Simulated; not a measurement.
# The series with 78 electrons, Pb⁴⁺ to Og⁴⁰⁺

One table from this session's results is given with a row withheld; the runs are named, their logs left out.

The numbers are computed with a radial shooting solver on a logarithmic mesh, Libxc functionals (scalar-relativistic Kohn-Sham, BLYP, spin-polarised, spherical densities, point nucleus), except any that are marked as measured or tabulated.

## What is computed

* electrons: 78
* ions: Pb⁴⁺, Po⁶⁺, Rn⁸⁺, Ra¹⁰⁺, Th¹²⁺, U¹⁴⁺, Pu¹⁶⁺, Cm¹⁸⁺, Cf²⁰⁺, Fm²²⁺, No²⁴⁺, Rf²⁶⁺, Sg²⁸⁺, Hs³⁰⁺, Ds³²⁺, Cn³⁴⁺, Fl³⁶⁺, Lv³⁸⁺, Og⁴⁰⁺
* configuration: [Xe] 4f14 5d10

Outer shells as boxes (Hund's rule):

[Xe] 4f14 5d10
```
[Xe] core
4f [↑↓][↑↓][↑↓][↑↓][↑↓][↑↓][↑↓]
5d [↑↓][↑↓][↑↓][↑↓][↑↓]
```

The first run:

Input:

```text
Z 82
configuration [Xe] 4f14 5d10 6s0 6p0
relativity scalar-relativistic
functional b88,lyp
spin polarised
nucleus point
c 137.035999084
```

Among the steps run: Pb⁴⁺.

One of the session's tables, all rows but one given; the rest of the session is left out.

Sizes of the orbitals, from the radial functions (bohr):

```
level     <r>  outermost maximum (interpolated)  90 % within  nodes
   4p  0.4100                             0.382        0.594      2
   4d  0.4310                             0.388        0.641      1
   5s       ?                                 ?            ?      ?
   4f  0.4538                             0.350        0.720      0
   5p  0.9741                             0.881         1.40      3
   5d   1.262                              1.07         1.89      2
   6s   2.033                              1.85         2.89      5
   6p   2.445                              2.23         3.47      4
```

**Question.** Estimate the row for 5s.

As computed: <r>: 0.8524; outermost maximum (interpolated): 0.788; 90 % within: 1.21; nodes: 4. In the column «<r>» it lies between 4f (0.4538) and 5p (0.9741).

Run times: 19 timed runs behind this needed 0.4 to 0.43 s of wall time each (median 0.42 s), on one thread (processor not recorded).
